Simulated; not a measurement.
# SiC2N4: field gradients as cell or settings change, part 3 of 4

Aim: follow the field gradients at the nuclei of SiC2N4 through further changes. The cell is an entry of the Crystallography Open Database (COD). Its positions were relaxed in an earlier run. Planned: z stretched by -3 %, ions relaxed; z stretched by -2 %, ions relaxed; z stretched by -1 %, ions relaxed; z stretched by +1 %, ions relaxed.

DFT, PBE, plane-wave PAW, default files, scalar-relativistic.

### Step 4. Z stretched by -1 %, ions relaxed

The input, input.yaml:

```yaml
crystal:
  lattice:
    - [6.1885, 0.0, 0.0]
    - [0.0, 6.1885, 0.0]
    - [0.0, 0.0, 6.126615]
  atoms:
    - { symbol: Si, position: [0.0, 0.0, 0.0] }
    - { symbol: Si, position: [0.5, 0.5, 0.5] }
    - { symbol: C, position: [0.75, 0.75, 0.75] }
    - { symbol: C, position: [0.75, 0.25, 0.25] }
    - { symbol: C, position: [0.25, 0.25, 0.75] }
    - { symbol: C, position: [0.25, 0.75, 0.25] }
    - { symbol: "N", position: [0.8567194649, 0.8567194649, 0.8567194649] }
    - { symbol: "N", position: [0.6432805351, 0.3567194649, 0.3567194649] }
    - { symbol: "N", position: [0.1432805351, 0.1432805351, 0.8567194649] }
    - { symbol: "N", position: [0.3567194649, 0.6432805351, 0.3567194649] }
    - { symbol: "N", position: [0.8567194649, 0.1432805351, 0.1432805351] }
    - { symbol: "N", position: [0.6432805351, 0.6432805351, 0.6432805351] }
    - { symbol: "N", position: [0.1432805351, 0.8567194649, 0.1432805351] }
    - { symbol: "N", position: [0.3567194649, 0.3567194649, 0.6432805351] }
kpoints:
  mp_grid: { grid: [5, 5, 5] }
scf:
  occupations: { method: fermi_dirac, width: 0.02 }
hamiltonian:
  xc: pbe
  pseudopotentials: { kind: paw }
output:
  forces: true
  stress: true
  populations: true
  efg:
    quadrupole_moments_barn: { "N": 0.02044 }
    contact_densities: true
  write_density: true
  write_potential: true
  elf: true
  volumetric_format: npy
relax:
  f_tol: 0.02
  max_steps: 60
```

Command:

```console
$ dft run input.yaml --threads 4 --pin off --max-ram 8192MiB --backend cpu --events-out ev --progress --plain --runs-dir out
```

What it wrote:

```text
Warning: output.stress: scf.convergence.dr2_threshold = 1e-7 eV (the SCF's general default) is looser than the 1.4e-9 eV advised for a printed stress (1e-10 eV for each atom of the cell: 14). What an SCF threshold leaves in a stress goes as its square root, and in the free energy as the threshold itself, and one threshold admits the most on a small cell: of the crystals measured, under no hybrid functional and no lock of the moments, on runs that ended without the residual-converged pass, on stresses that held no estimate of that error, the worst erred by over 100 MPa in a component at 1e-7 eV an atom and by under 5 at 1e-10. Every solve of this run answers to scf.convergence.dr2_threshold, and the tensor of one is reported: a single SCF on the reported geometry and on this run's grids (its basis.xc_grid and basis.ecutrho_ratio typed), with scf.convergence.dr2_threshold at 1.4e-9 eV or tighter, prints it and tightens no other solve. Else set scf.convergence.dr2_threshold to 1.4e-9 eV or tighter. The threshold is an SCF's pass mark: one that does not reach it within its budget of iterations ends unconverged, or closes short of it on a stop that the run arms, and scf.convergence.dr2_threshold's page says what that costs each kind of run
Warning: RAYON_NUM_THREADS=4 ignored (pool sized by the plan → 4); use --threads N
Engine: dft, aarch64-unknown-linux-gnu
Pseudopotentials: kind: paw
Pseudopotential: Si, paw, valence charge 4, recommended cutoff 420 eV (normal), Si.paw
Pseudopotential: C, paw, valence charge 4, recommended cutoff 420 eV (normal), C.paw
Pseudopotential: N, paw, valence charge 5, recommended cutoff 420 eV (normal), N.paw
Functional definition: PBE
  parameter kappa = 0.804
  parameter beta = 0.06672455060314922
  exchange = pbe_x(kappa = kappa, mu = beta*pi^2/3)
  correlation = pbe_c(beta = beta)
Crystal: 14 atoms, lattice volume = 234.634 Å³
Basis set: ecut = 420 eV, 4585 PW (Γ), exchange–correlation on 90×90×90 points (8 copies of the dense FFT grid, shifted against one another)
Bands: 46, of which v1, the nominal top of the filled ones, is band 32 counted from 1 (31 counted from 0)
Symmetry: 16 space group operations
Space group: P42/nnm (ITA 134), of the structure as read, at distance tolerance 6.2e-5 Å
k-points: 18 of 125
Non-local potential: Si, projectors of the file, l = 0: 2, l = 1: 2, l = 2: 2
Non-local potential: C, projectors of the file, l = 0: 2, l = 1: 2, l = 2: 1
Non-local potential: N, projectors of the file, l = 0: 2, l = 1: 2, l = 2: 1
PAW form: soft (Blöchl's): semilocal exchange-correlation on the pseudo side does not see the compensation charge
PAW one-centre angular grid: Si, 110 points (default); XC on 64 Gauss nodes
PAW one-centre angular grid: C, 110 points (default); XC on 64 Gauss nodes
PAW one-centre angular grid: N, 110 points (default); XC on 64 Gauss nodes
Initial density: superposition of atomic densities (neutral atoms: chi_scale 0, normalization atom), corrected by the library's trained network
Initial wavefunctions: pseudopotential atomic-orbital guess
Functional: x = pbe(κ = 0.804, μ = 0.2195149727645171), c = pbe(β = 0.06672455060314922)
SCF iter   1: F=—  HF=-5343.109641 eV  |F-HF|=—  |Δ(HF+E_count)|=         —  Δρ=5.69e-3  dr2=5.92e-2  ethr=1.77e-3  ⟨swp⟩=8.1  Hψ=4558  notcnv=0  defer=25
preconditioner: auto → Resta (q_TF=auto, 2.197 Å⁻¹)  ε∞=2.6  [insulator: Δε(μ)=4.165 eV  Ē_g=15.338 eV  σ=0.020 eV  W_gap=1.00  n_scr=32 (ndim 8)  ℏωp=19.4 eV  f_vac=0.357  D(μ)=0.00/eV (n_scr^D=0)  ε∞_Penn≈2.6]
SCF iter   2: F=—  HF=-5343.108965 eV  |F-HF|=—  |Δ(HF+E_count)|=   6.76e-4  Δρ=2.68e-3  dr2=1.02e-2  ethr=9.25e-5  ⟨swp⟩=2.9  Hψ=1546  notcnv=0  defer=140
SCF iter   3: F=—  HF=-5343.113286 eV  |F-HF|=—  |Δ(HF+E_count)|=   4.32e-3  Δρ=6.57e-4  dr2=7.11e-4  ethr=1.60e-5  ⟨swp⟩=2.1  Hψ=1233  notcnv=0  defer=140
SCF iter   4: F=—  HF=-5343.113626 eV  |F-HF|=—  |Δ(HF+E_count)|=   3.41e-4  Δρ=1.71e-4  dr2=6.02e-5  ethr=1.11e-6  ⟨swp⟩=2.0  Hψ=1345  notcnv=0  defer=140
iter 5 did not close the SCF: its close was put off for the readings that it lacked (scf_convergence_deferred on its scf_iter line)
SCF iter   5: F=-5343.113681 eV  HF=-5343.113678 eV  |F-HF|=2.95e-6  |Δ(HF+E_count)|=   5.20e-5  Δρ=4.97e-5  dr2=6.20e-6  ethr=9.40e-8  ⟨swp⟩=2.1  Hψ=1140  notcnv=0  defer=140
SCF iter   6: F=-5343.113683 eV  HF=-5343.113683 eV  |F-HF|=6.71e-8  |Δ(HF+E_count)|=   4.89e-6  Δρ=1.03e-5  dr2=3.30e-7  ethr=9.69e-9  ⟨swp⟩=8.4  Hψ=5855  notcnv=0
SCF 1 converged in 6 iterations: F = -5343.113683 eV  dr2 = 3.30e-7
relax step   1: F+E_penalty+E_count = -5343.11368302 eV  Δ(F+E_penalty+E_count) = +0.000e0 eV  max|allowed force component| = 1.337e-1 eV/Å  Δτ_max = 0.0000 Å  (6 SCF iters, dr2 threshold 1.00e-5 eV, accepted)
Initial density: handed on by an earlier stage of this run
Initial wavefunctions: those handed on with the density
iter 1 solved again at ethr=6.50e-7 eV; its pass at ethr=3.10e-3 eV (dr2=4.16e-4 eV) is discarded
SCF iter   1: F=—  HF=-5343.114737 eV  |F-HF|=—  |Δ(HF+E_count)|=         —  Δρ=3.76e-4  dr2=4.29e-4  ethr=6.50e-7  ⟨swp⟩=1.0  Hψ=2277  notcnv=0  defer=140
preconditioner: auto → Resta (q_TF=auto, 2.197 Å⁻¹)  ε∞=2.6  [insulator: Δε(μ)=4.163 eV  Ē_g=15.324 eV  σ=0.020 eV  W_gap=1.00  n_scr=32 (ndim 8)  ℏωp=19.4 eV  f_vac=0.355  D(μ)=0.00/eV (n_scr^D=0)  ε∞_Penn≈2.6]
SCF iter   2: F=—  HF=-5343.114595 eV  |F-HF|=—  |Δ(HF+E_count)|=   1.41e-4  Δρ=1.24e-4  dr2=2.17e-5  ethr=6.50e-7  ⟨swp⟩=2.0  Hψ=1056  notcnv=0  defer=140
SCF iter   3: F=—  HF=-5343.114591 eV  |F-HF|=—  |Δ(HF+E_count)|=   4.20e-6  Δρ=3.71e-5  dr2=1.48e-6  ethr=1.75e-9  ⟨swp⟩=11.4  Hψ=7006  notcnv=0
SCF iter   4: F=-5343.114591 eV  HF=-5343.114591 eV  |F-HF|=5.87e-8  |Δ(HF+E_count)|=   2.23e-7  Δρ=1.29e-5  dr2=2.20e-7  ethr=1.75e-9  ⟨swp⟩=9.8  Hψ=5315  notcnv=0
SCF 2 converged in 4 iterations: F = -5343.114591 eV  dr2 = 2.20e-7
relax step   2: F+E_penalty+E_count = -5343.11459097 eV  Δ(F+E_penalty+E_count) = -9.080e-4 eV  max|allowed force component| = 3.232e-2 eV/Å  Δτ_max = 0.0010 Å  (4 SCF iters, dr2 threshold 1.12e-6 eV, accepted)
SCF iter   1: F=—  HF=-5343.115022 eV  |F-HF|=—  |Δ(HF+E_count)|=         —  Δρ=1.67e-4  dr2=6.40e-5  ethr=4.66e-6  ⟨swp⟩=3.2  Hψ=1336  notcnv=0  defer=140
preconditioner: auto → Resta (q_TF=auto, 2.197 Å⁻¹)  ε∞=2.6  [insulator: Δε(μ)=4.165 eV  Ē_g=15.323 eV  σ=0.020 eV  W_gap=1.00  n_scr=32 (ndim 8)  ℏωp=19.4 eV  f_vac=0.355  D(μ)=0.00/eV (n_scr^D=0)  ε∞_Penn≈2.6]
SCF iter   2: F=—  HF=-5343.114906 eV  |F-HF|=—  |Δ(HF+E_count)|=   1.16e-4  Δρ=7.38e-5  dr2=9.79e-6  ethr=1.00e-7  ⟨swp⟩=2.3  Hψ=1428  notcnv=0  defer=140
SCF iter   3: F=—  HF=-5343.114903 eV  |F-HF|=—  |Δ(HF+E_count)|=   3.35e-6  Δρ=2.41e-5  dr2=9.57e-7  ethr=1.53e-8  ⟨swp⟩=2.2  Hψ=1239  notcnv=0  defer=140
SCF iter   4: F=-5343.114902 eV  HF=-5343.114902 eV  |F-HF|=3.69e-9  |Δ(HF+E_count)|=   2.29e-7  Δρ=6.29e-6  dr2=6.14e-8  ethr=1.56e-10  ⟨swp⟩=8.0  Hψ=5622  notcnv=0
SCF 3 converged in 4 iterations: F = -5343.114902 eV  dr2 = 6.14e-8
relax step   3: F+E_penalty+E_count = -5343.11490237 eV  Δ(F+E_penalty+E_count) = -3.114e-4 eV  max|allowed force component| = 6.212e-2 eV/Å  Δτ_max = 0.0008 Å  (4 SCF iters, accepted)
[... from here on, the SCF cycles and remarks between the steps are left out ...]
relax step   4: F+E_penalty+E_count = -5343.11840205 eV  Δ(F+E_penalty+E_count) = -3.500e-3 eV  max|allowed force component| = 2.837e-1 eV/Å  Δτ_max = 0.0097 Å  (6 SCF iters, accepted)
relax step   5: F+E_penalty+E_count = -5342.77206560 eV  Δ(F+E_penalty+E_count) = +3.463e-1 eV  max|allowed force component| = 3.742e0 eV/Å  Δτ_max = 0.1763 Å  (6 SCF iters, dr2 threshold 8.05e-5 eV, rejected (line search))
relax step   6: F+E_penalty+E_count = -5343.14867916 eV  Δ(F+E_penalty+E_count) = -3.028e-2 eV  max|allowed force component| = 9.542e-1 eV/Å  Δτ_max = 0.0409 Å  (8 SCF iters, accepted)
relax step   7: F+E_penalty+E_count = -5343.29224794 eV  Δ(F+E_penalty+E_count) = -1.436e-1 eV  max|allowed force component| = 2.099e0 eV/Å  Δτ_max = 0.1000 Å  (6 SCF iters, dr2 threshold 1.00e-4 eV, accepted)
relax step   8: F+E_penalty+E_count = -5343.87431056 eV  Δ(F+E_penalty+E_count) = -5.821e-1 eV  max|allowed force component| = 1.780e-1 eV/Å  Δτ_max = 0.1150 Å  (6 SCF iters, dr2 threshold 1.00e-4 eV, accepted)
relax step   9: F+E_penalty+E_count = -5343.90457853 eV  Δ(F+E_penalty+E_count) = -3.027e-2 eV  max|allowed force component| = 1.252e-1 eV/Å  Δτ_max = 0.0201 Å  (6 SCF iters, dr2 threshold 1.98e-6 eV, accepted)
relax step  10: F+E_penalty+E_count = -5343.91708895 eV  Δ(F+E_penalty+E_count) = -1.251e-2 eV  max|allowed force component| = 2.175e-3 eV/Å  Δτ_max = 0.0215 Å  (6 SCF iters, dr2 threshold 9.80e-7 eV, accepted)
iter 1 solved again at ethr=1.61e-10 eV; its pass at ethr=3.10e-3 eV (dr2=1.03e-7 eV) is discarded
SCF iter   1: F=—  HF=-5343.917094 eV  |F-HF|=—  |Δ(HF+E_count)|=         —  Δρ=6.91e-6  dr2=1.03e-7  ethr=1.61e-10  ⟨swp⟩=1.0  Hψ=2091  notcnv=0  defer=146
preconditioner: auto → Resta (q_TF=auto, 2.197 Å⁻¹)  ε∞=2.7  [insulator: Δε(μ)=3.982 eV  Ē_g=14.936 eV  σ=0.020 eV  W_gap=1.00  n_scr=32 (ndim 8)  ℏωp=19.4 eV  f_vac=0.337  D(μ)=0.00/eV (n_scr^D=0)  ε∞_Penn≈2.7]
SCF iter   2: F=-5343.917089 eV  HF=-5343.917089 eV  |F-HF|=1.31e-9  |Δ(HF+E_count)|=   5.22e-6  Δρ=3.06e-6  dr2=1.77e-8  ethr=1.56e-10  ⟨swp⟩=7.2  Hψ=5156  notcnv=0
SCF 11 converged in 2 iterations: F = -5343.917089 eV  dr2 = 1.77e-8
relax step  11: F+E_penalty+E_count = -5343.91708898 eV  Δ(F+E_penalty+E_count) = -2.754e-8 eV  max|allowed force component| = 2.371e-3 eV/Å  Δτ_max = 0.0000 Å  (2 SCF iters, accepted)
NSCF: frozen V_eff on 18 k-points
the band table was solved once a step of the walk had ended and its energy, with any forces and stress, was formed, with the checks that follow a solve (4979 applications of the Hamiltonian). They found nothing against the state; the energy, forces and stress were not computed again (output.eigenvalues in the input reference)
SCF converged after 2 iterations
Free energy (F): -5343.917089 eV
Harris-Foulkes:  -5343.917089 eV  (|F-HF|=1.31e-9)
Internal energy: -5343.917089 eV  (E = F + TS)
E sigma→0 (E₀):  -5343.917089 eV
Fermi energy:    2.851180 eV
--- Per-component energies (eV) ---
  E_band       = -480.783448
  E_kinetic    = 1560.517088
  E_local      = -4788.934562  (includes V_loc(G=0)·N_el)
  E_nonlocal   = 554.056345
  E_hartree    = 1672.297190
  E_xc         = -788.724805
  E_vxc        = -947.978568  (∫ρ·V_xc dr)
  E_paw        = -2456.913225  (= ΣΔE_a)
  E_vpaw       = -203.039154  (= ΣTr[D̂ρ^β])
  E_aug_tail   = 0.000913  (compensation charges beyond the density's cutoff)
  E_ewald      = -1096.216031
  E_smearing   = -0.000000  (= −TS)
  E_closure    = 0.000000  (closes the sum)
  Σ components = -5343.917089   (vs F -5343.917089, Δ=0.00e0)
--- Forces (eV/Å), atoms counted from 1 ---
  atom   1  Si     0.00000000     0.00000000     0.00000000
  atom   2  Si     0.00000000     0.00000000    -0.00000000
  atom   3  C      0.00000000     0.00000000     0.00000000
  atom   4  C      0.00000000    -0.00000000    -0.00000000
  atom   5  C      0.00000000     0.00000000     0.00000000
  atom   6  C      0.00000000    -0.00000000     0.00000000
  atom   7  N      0.00062363     0.00062363    -0.00237064
  atom   8  N     -0.00062363     0.00062363    -0.00237064
  atom   9  N     -0.00062363    -0.00062363    -0.00237064
  atom  10  N      0.00062363    -0.00062363    -0.00237064
  atom  11  N      0.00062363    -0.00062363     0.00237064
  atom  12  N     -0.00062363    -0.00062363     0.00237064
  atom  13  N     -0.00062363     0.00062363     0.00237064
  atom  14  N      0.00062363     0.00062363     0.00237064
  max |Σ_I F_I| component: 5.42e-18 eV/Å
--- Stress (GPa, compression-positive) ---
       36.481364       0.000000       0.000000
        0.000000      36.481364       0.000000
        0.000000       0.000000      20.327712
  P = ⅓ Tr σ = 31.0968 GPa (310.968 kbar)
--- PAW observables at the nuclei: V_zz in 10²¹ V/m², potentials from the cell's mean, atoms counted from 1 ---
  atom   1  Si V_zz =    -3.961864   η = 0.0000   by run symmetry: allowed
            electrostatic potential = -1353.308240 V   contact ρ = 12802.729847 e/Å³
  atom   2  Si V_zz =    -3.961864   η = 0.0000   by run symmetry: allowed
            electrostatic potential = -1353.308240 V   contact ρ = 12802.729847 e/Å³
  atom   3  C  V_zz =    -3.784674   η = 0.0454   by run symmetry: allowed
            electrostatic potential = -407.569971 V   contact ρ = 869.910770 e/Å³
  atom   4  C  V_zz =    -3.784674   η = 0.0454   by run symmetry: allowed
            electrostatic potential = -407.569971 V   contact ρ = 869.910770 e/Å³
  atom   5  C  V_zz =    -3.784674   η = 0.0454   by run symmetry: allowed
            electrostatic potential = -407.569971 V   contact ρ = 869.910770 e/Å³
  atom   6  C  V_zz =    -3.784674   η = 0.0454   by run symmetry: allowed
            electrostatic potential = -407.569971 V   contact ρ = 869.910770 e/Å³
  atom   7  N  V_zz =    +2.057389   η = 0.3380   by run symmetry: allowed   C_q = +1.0168 MHz
            electrostatic potential = -508.449726 V   contact ρ = 1413.257162 e/Å³
  atom   8  N  V_zz =    +2.057389   η = 0.3380   by run symmetry: allowed   C_q = +1.0168 MHz
            electrostatic potential = -508.449726 V   contact ρ = 1413.257162 e/Å³
  atom   9  N  V_zz =    +2.057389   η = 0.3380   by run symmetry: allowed   C_q = +1.0168 MHz
            electrostatic potential = -508.449726 V   contact ρ = 1413.257162 e/Å³
  atom  10  N  V_zz =    +2.057389   η = 0.3380   by run symmetry: allowed   C_q = +1.0168 MHz
            electrostatic potential = -508.449726 V   contact ρ = 1413.257162 e/Å³
  atom  11  N  V_zz =    +2.057389   η = 0.3380   by run symmetry: allowed   C_q = +1.0168 MHz
            electrostatic potential = -508.449726 V   contact ρ = 1413.257162 e/Å³
  atom  12  N  V_zz =    +2.057389   η = 0.3380   by run symmetry: allowed   C_q = +1.0168 MHz
            electrostatic potential = -508.449726 V   contact ρ = 1413.257162 e/Å³
  atom  13  N  V_zz =    +2.057389   η = 0.3380   by run symmetry: allowed   C_q = +1.0168 MHz
            electrostatic potential = -508.449726 V   contact ρ = 1413.257162 e/Å³
  atom  14  N  V_zz =    +2.057389   η = 0.3380   by run symmetry: allowed   C_q = +1.0168 MHz
            electrostatic potential = -508.449726 V   contact ρ = 1413.257162 e/Å³
--- Band table (eV; the first three rows and the last of 18) ---
  k-point 0: bands = ["-18.4759", "-17.9535", "-17.7786", "-17.7786", "-17.1003", "-16.2518", "-15.9103", "-15.9103", "-11.4111", "-10.2308", "-9.0464", "-8.0921", "-6.5504", "-6.5504", "-6.3350", "-6.3350", "-5.1516", "-4.6689", "-4.5037", "-4.4911", "-4.4911", "-4.0671", "-3.1504", "-3.1504", "-2.1477", "-1.7057", "-1.7057", "-0.9133", "-0.5385", "0.6689", "0.8608", "0.8608", "4.8604", "4.9950", "4.9950", "5.2632", "7.1710", "7.4023", "8.2392", "8.7715", "8.7715", "8.7999", "8.7999", "8.9838", "9.0164", "9.4512"]
  k-point 1: bands = ["-18.4412", "-18.0337", "-17.7784", "-17.7784", "-16.9932", "-16.3227", "-15.9103", "-15.9103", "-11.3213", "-10.3992", "-8.8949", "-8.1552", "-6.5811", "-6.5811", "-6.3063", "-6.3063", "-5.0991", "-4.6202", "-4.5785", "-4.5028", "-4.5028", "-4.1362", "-3.1540", "-3.1540", "-2.0316", "-1.6291", "-1.6291", "-1.0387", "-0.4214", "0.5498", "0.7561", "0.7561", "5.0843", "5.1518", "5.1518", "5.4337", "6.9713", "7.5569", "7.7018", "8.4872", "8.4872", "8.8324", "8.9677", "8.9677", "9.0625", "9.3985"]
  k-point 2: bands = ["-18.3416", "-18.1931", "-17.7783", "-17.7783", "-16.7600", "-16.5115", "-15.9104", "-15.9104", "-11.0769", "-10.7394", "-8.6035", "-8.3354", "-6.6201", "-6.6201", "-6.2705", "-6.2705", "-4.9543", "-4.7570", "-4.5211", "-4.5211", "-4.4859", "-4.3028", "-3.1596", "-3.1596", "-1.7307", "-1.4943", "-1.4943", "-1.3552", "-0.1218", "0.2458", "0.5797", "0.5797", "5.4424", "5.4424", "5.7012", "5.8603", "6.5033", "6.7149", "7.9543", "8.0134", "8.0134", "8.4388", "9.2020", "9.4311", "9.4566", "9.4566"]
  k-point 17: bands = ["-18.4170", "-17.9877", "-17.8547", "-17.7875", "-16.9926", "-16.2608", "-15.9699", "-15.9077", "-11.3306", "-10.3307", "-8.9668", "-8.1806", "-6.5666", "-6.5157", "-6.4026", "-6.3892", "-4.8393", "-4.7120", "-4.6046", "-4.6004", "-4.4067", "-4.0430", "-3.4214", "-3.1555", "-1.8592", "-1.5026", "-1.3757", "-0.8939", "-0.6391", "0.4246", "0.6318", "0.8466", "4.8424", "5.1010", "5.4482", "6.7721", "7.1002", "7.2006", "7.4624", "7.8573", "8.0632", "8.1556", "8.4783", "8.6839", "8.7779", "9.0409"]
--- Relaxed structure (11 steps of the walk, 10 accepted, 0 SCFs on fresh bases) ---
  F+E_penalty+E_count = -5343.91708898 eV   max|allowed force component| = 2.371e-3 eV/Å
  atoms:
    - { symbol: Si, position: [-1.939673088738941e-20, -1.5016823912817618e-20, -6.484537598716696e-19] }
    - { symbol: Si, position: [0.5, 0.5, 0.5] }
    - { symbol: C, position: [0.75, 0.75, 0.7499999999999999] }
    - { symbol: C, position: [0.75, 0.25, 0.25] }
    - { symbol: C, position: [0.25, 0.25, 0.7499999999999999] }
    - { symbol: C, position: [0.25, 0.75, 0.25] }
    - { symbol: N, position: [0.8746189953030689, 0.8746189953030689, 0.8139930755888692] }
    - { symbol: N, position: [0.6253810046969314, 0.3746189953030688, 0.3139930755888694] }
    - { symbol: N, position: [0.12538100469693123, 0.12538100469693123, 0.8139930755888692] }
    - { symbol: N, position: [0.3746189953030688, 0.6253810046969314, 0.3139930755888694] }
    - { symbol: N, position: [0.8746189953030689, 0.12538100469693123, 0.18600692441113062] }
    - { symbol: N, position: [0.6253810046969314, 0.6253810046969314, 0.6860069244111306] }
    - { symbol: N, position: [0.12538100469693123, 0.8746189953030689, 0.18600692441113062] }
    - { symbol: N, position: [0.3746189953030688, 0.3746189953030688, 0.6860069244111306] }
--- Löwdin populations: 14 sites ---
  site symbol       q [e]
     0     Si      2.3479
     1     Si      2.3479
     2      C      3.5528
     3      C      3.5528
     4      C      3.5528
     5      C      3.5528
     6      N      5.5062
     7      N      5.5062
     8      N      5.5062
     9      N      5.5062
    10      N      5.5062
    11      N      5.5062
    12      N      5.5062
    13      N      5.5062
  spilling = 0.016307 (of n_electrons = 64.000000)
```

Run time: 38 s. Hardware: 4 threads of Arm Neoverse V1, shared host; peak memory 0.72 GiB.

The steps of the relaxation:

| step | energy change (eV) | largest force component (eV/Å) |
| --- | --- | --- |
| 1 | 0.0000 | 0.134 |
| 2 | -0.0009 | 0.032 |
| 3 | -0.0012 | 0.062 |
| 4 | -0.0047 | 0.284 |
| 5 (rejected) | 0.3416 | 3.742 |
| 6 | -0.0350 | 0.954 |
| 7 | -0.1786 | 2.099 |
| 8 | -0.7606 | 0.178 |
| 9 | -0.7909 | 0.125 |
| 10 | -0.8034 | 0.002 |
| 11 | -0.8034 | 0.002 |

Largest displacement: 0.305 Å (atom 7 and its like, N); mean 0.174 Å.

The run ends with gap on the mesh 3.98 eV, largest force 0.003 eV/Å, pressure 31.1 GPa.

Beside the values of step 2 (V_zz in 10²¹ V/m²):

| site | atoms | V_zz, step 2 | V_zz, step 4 | η, step 2 | η, step 4 |
| --- | --- | --- | --- | --- | --- |
| Si | 1, 2 | -4.28 | -3.96 | 0.00 | 0.00 |
| C | 3, 4, 5, … | -3.95 | -3.78 | 0.01 | 0.05 |
| N | 7, 8, 9, … | 1.90 | 2.06 | 0.31 | 0.34 |

The sizes of the gradients above 0.15 moved by 7 % in the median, 8 % at the site that moves most (small gradients counted from 0.15; N, 1.90 to 2.06).

[end of part 3 of 4]
